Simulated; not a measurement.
# ZnF2 (P4_2/mnm): scan of the Hubbard U in Python

What does the Hubbard U change in ZnF2 (P4_2/mnm)? Wanted for ZnF2 (P4_2/mnm): a scan of the Hubbard U.

All numbers are computed with an electronic-structure code, driven from Python. Level of theory: DFT PBE+U+D3(BJ), plane waves, PAW.

**1. The structure**

Symmetry: P4_2/mnm, No. 136, tetragonal system. Conventional cell: a = 4.705 Å, b = 4.705 Å, c = 3.134 Å, α = 90.00°, β = 90.00°, γ = 90.00°. Around Zn (site symmetry mmm) lie 6 F at 2.01 to 2.05 Å. Around F (site symmetry m2m) lie 3 Zn at 2.01 to 2.05 Å.

Input file znf2.cif:

```cif
data_ZnF2
_cell_length_a 4.704800
_cell_length_b 4.704800
_cell_length_c 3.133800
_cell_angle_alpha 90.00000
_cell_angle_beta 90.00000
_cell_angle_gamma 90.00000
_symmetry_space_group_name_H-M 'P 1'
_symmetry_Int_Tables_number 1
loop_
_symmetry_equiv_pos_as_xyz
'x, y, z'
loop_
_atom_site_label
_atom_site_type_symbol
_atom_site_fract_x
_atom_site_fract_y
_atom_site_fract_z
Zn1 Zn    0.000000    0.000000    0.000000
Zn2 Zn    0.500000    0.500000    0.500000
F3 F    0.302400    0.302400    0.000000
F4 F    0.197600    0.802400    0.500000
F5 F    0.697600    0.697600    0.000000
F6 F    0.802400    0.197600    0.500000
```

**2. Script**

plus_u_znf2.py

```python
import dft as az
from ase.io import read
import numpy as np
from tabulate import tabulate

FUNCTIONAL = "pbe"
DISPERSION = "d3bj"
KGRID = (4, 4, 6)
TOLERANCE = 1e-10


def count_gap(report):
    # lowest empty less highest filled band, counting bands; zero where they overlap
    return max(report.get("gap_by_band_count_ev") or 0.0, 0.0)


def main() -> None:
    atoms = read("znf2.cif")
    xtal = az.Crystal.from_ase(atoms)

    setup = (
        xtal.calculation()
        .functional(FUNCTIONAL, dispersion=DISPERSION)
        .occupations(az.OccupationsMethod.FIXED)
        .kpoints(*KGRID)
        .scf(tolerance=TOLERANCE)
        .band_table()
    )
    rows = []
    for u in [1.0, 3.0, 5.0, 7.0]:
        r = setup.hubbard("Zn", "d", u_eff=u).run().report
        shell = r["hubbard"]["n_scf"]
        rows.append((u, count_gap(r), sum(shell) / len(shell), r["n_iterations"]))
    print(tabulate(rows, headers=["U_eff eV", "gap by band count eV", "Zn d occupation (projector)", "iterations"], floatfmt=".4f", tablefmt="plain"))
    print("eigenvalues of the first occupation matrix at the last U, by spin:")
    for channel in r["hubbard"]["n_eig"][0]:
        print("  ", " ".join(f"{n:.3f}" for n in channel))


if __name__ == "__main__":
    main()
```

**3. The calls as engine input**

The engine receives this input (first run):

```yaml
crystal:
  lattice:
    - [4.7048, 0.0, 0.0]
    - [0.0, 4.7048, 0.0]
    - [0.0, 0.0, 3.1338]
  atoms:
    - { symbol: Zn, position: [0.0, 0.0, 0.0] }
    - { symbol: Zn, position: [0.5, 0.5, 0.5] }
    - { symbol: F, position: [0.3024, 0.3024, 0.0] }
    - { symbol: F, position: [0.1976, 0.8024, 0.5] }
    - { symbol: F, position: [0.6976000000000001, 0.6976000000000001, 0.0] }
    - { symbol: F, position: [0.8024, 0.1976, 0.5] }
kpoints:
  mp_grid:
    grid: [4, 4, 6]
hamiltonian:
  xc: pbe
  dispersion: d3bj
  hubbard:
    - { species: Zn, l: d, u_eff: 1.0 }
scf:
  convergence:
    dr2_threshold: 1.0e-10
  occupations:
    method: fixed
output:
  eigenvalues: true
```

**4. The run**

Started as:

```sh
> python plus_u_znf2.py
```

Output:

```text
DeckWarning: basis.ecutwfc = 420 eV, auto-derived from the records' recommended cutoffs: set by Zn (normal level)
  U_eff eV    gap by band count eV    Zn d occupation (projector)    iterations
    1.0000                  3.7661                         9.9905            11
    3.0000                  4.0941                         9.9916            11
    5.0000                  4.3114                         9.9924            11
    7.0000                  4.4728                         9.9932            11
eigenvalues of the first occupation matrix at the last U, by spin:
   0.999 0.999 1.000 1.000 1.000
```

(Warnings from the package without file and line.)

It took 13 s on 1 thread of Arm Neoverse V2, shared host; peak memory 0.46 GiB.

**5. Inputs of later runs**

The engine's inputs for the other runs:

Run 2, against run 1:

```diff
@@ -20 +20 @@
-    - { species: Zn, l: d, u_eff: 1.0 }
+    - { species: Zn, l: d, u_eff: 3.0 }
```

Run 3, against run 1:

```diff
@@ -20 +20 @@
-    - { species: Zn, l: d, u_eff: 1.0 }
+    - { species: Zn, l: d, u_eff: 5.0 }
```

Run 4, against run 1:

```diff
@@ -20 +20 @@
-    - { species: Zn, l: d, u_eff: 1.0 }
+    - { species: Zn, l: d, u_eff: 7.0 }
```

**6. What each run gave**

From the records of these 4 runs:

```
run  U (eV)  energy (eV/atom)  gap on the mesh (eV)  SCF cycles  CPU time (s)
  1     1.0        -1645.8237                  3.77          11           3.5
  2     3.0        -1645.8207                  4.09          11           3.1
  3     5.0        -1645.8180                  4.31          11           2.9
  4     7.0        -1645.8156                  4.47          11           3.1
```

Totals under unlike functionals or potentials can't be compared directly.

**7. Outcome**

| quantity | value |
| --- | --- |
| runs compared | 4 |
| gap on the mesh | 3.77 (U = 1.0) to 4.47 eV (U = 7.0) |

**Reading.** From U = 1 to 7 eV the gap on the mesh goes from 3.77 eV to 4.47 eV. Caveats:
- Levels are Kohn-Sham eigenvalues on this mesh.
- Shell occupations and the effect of U depend on the projectors; a run with no .spin step is spin-unpolarised, and each U may end in a state that isn't the lowest.
